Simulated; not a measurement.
Runs of the program on K3Ge. It takes space group Fm-3m (No. 225, cubic). The conventional cell has a = 8.622 Å, b = 8.622 Å, c = 8.622 Å, α = 90.00°, β = 90.00°, γ = 90.00°. Ge (site symmetry m-3m) has 8 K at 3.73 Å as nearest neighbours. K (site symmetry m-3m) is surrounded by 8 K at 3.73 Å. Around K (site symmetry -43m) lie 4 K at 3.73 Å and 4 Ge at 3.73 Å. The cell comes from a database or a generator and needn't be the stable form of this composition.

| level | gap on the mesh (eV) | pressure (GPa) | relaxed volume (Å³/atom) |
| --- | --- | --- | --- |
| PBEsol+D3(BJ) | none | 0.0 | 33.94 |
| PBEsol+D4 | none | 0.0 | 36.75 |
| PBEsol | none | 0.0 | 37.52 |
| PBEsol+D3(BJ)-ATM | none | 0.0 | (a) |

Alike in all rows: task relaxation of cell and atoms; potentials or basis built-in PAW; no spin polarisation; cell relaxed; k mesh 6 × 6 × 6; cutoff (eV) 420; smearing fermi-dirac 0.05 eV.

Fill in the values left out.

(a) 34.19.

Caveats: the plane-wave basis is chosen anew once the cell has moved, so the energies of steps on either side of that aren't comparable; the PAW data sets come from PBE, with cores solved anew for the run's functional, which leaves a small shift of forces and pressure; pairwise dispersion overbinds metals, which lowers pressure and volume (some runs); the volume moved by over 15 % (some runs).

A k mesh can miss the band edges, and the runs leave out spin-orbit coupling on Ge.

A gap of «none» marks a metal or a gap under the smearing width.

Runs at the PBE level aren't shown here.

Time and hardware: 4 timed runs behind this (inputs of 4 atoms) needed 9.7 to 12 s of wall time each, on 2 threads of Arm Neoverse V1. For example: PBEsol cell relaxation, 9.7 s; PBEsol+D4 cell relaxation, 10 s; PBEsol+D3(BJ) cell relaxation, 11 s. Launch command: `dft run input.yaml --threads 2 --pin off --max-ram 5632MiB --backend cpu --events-out ev --progress --plain --runs-dir out`. Each time covers all that its run computed. The hosts were shared with other jobs. The program was a development build.
